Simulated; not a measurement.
# P2C3: a trial structure relaxed, part 4 of 4

The task: take a trial cell of P2C3 to zero force and stress.

DFT PBE, scalar-relativistic, plane waves, PAW. Earlier steps stand in the parts before.

**8. Reading the log**

The run ended at the input check. Its message: «2 input errors — fix all and re-run 1. inconsistent input (magnetization.spin_orbit, magnetization.noncollinear): true requires noncollinear: true — spin–orbit coupling acts on 2-spinor wavefunctions; set both flags»

The suspect setting: magnetization.spin_orbit is true. Spin-orbit coupling needs two-component spinors and fully relativistic potentials, and the input doesn't provide both.

Fix: delete magnetization.spin_orbit (the default then holds).

**9. What came out**

The summary covers parts 1 to 4. Changes of volume or cell count from the first structure of part 1.

```
                              quantity                                                                       value
symmetry at the end (tolerance 0.05 Å)                                                 space group P-6m2 (No. 187)
                     conventional cell  a = 2.931 Å, b = 2.931 Å, c = 8.014 Å, α = 90.00°, β = 90.00°, γ = 120.00°
                                volume                                                               11.93 Å³/atom
     energy over the elements, black P                                                               +1.63 eV/atom
                       gap on the mesh                                                                none (metal)
```

The space group P-6m2 (No. 187) is kept, and the volume per atom shrinks by 16.8 % from the first guess. The formation energy is positive, so the separate elements lie lower. No finished test with a distortion of lower symmetry is shown, so the end may be a saddle point. Layers here are held mostly by dispersion, which this level lacks, so their spacing and the stiffness across them are unreliable there. Other magnetic orders were not searched.

Wall-clock times with 5 atoms in the input, where recorded: PBE single point (3 runs), 3.1 to 17 s each; PBE cell relaxation (2 runs), 64 to 82 s each. They ran on one thread of Intel Xeon at 2.7 GHz. Launch command: `dft run input.yaml --threads 1 --pin off --max-ram 2560MiB --backend cpu --events-out ev --progress --plain --runs-dir out`. Each time covers all that its run computed. The hosts were shared, so the times are rough. The program was a development build.
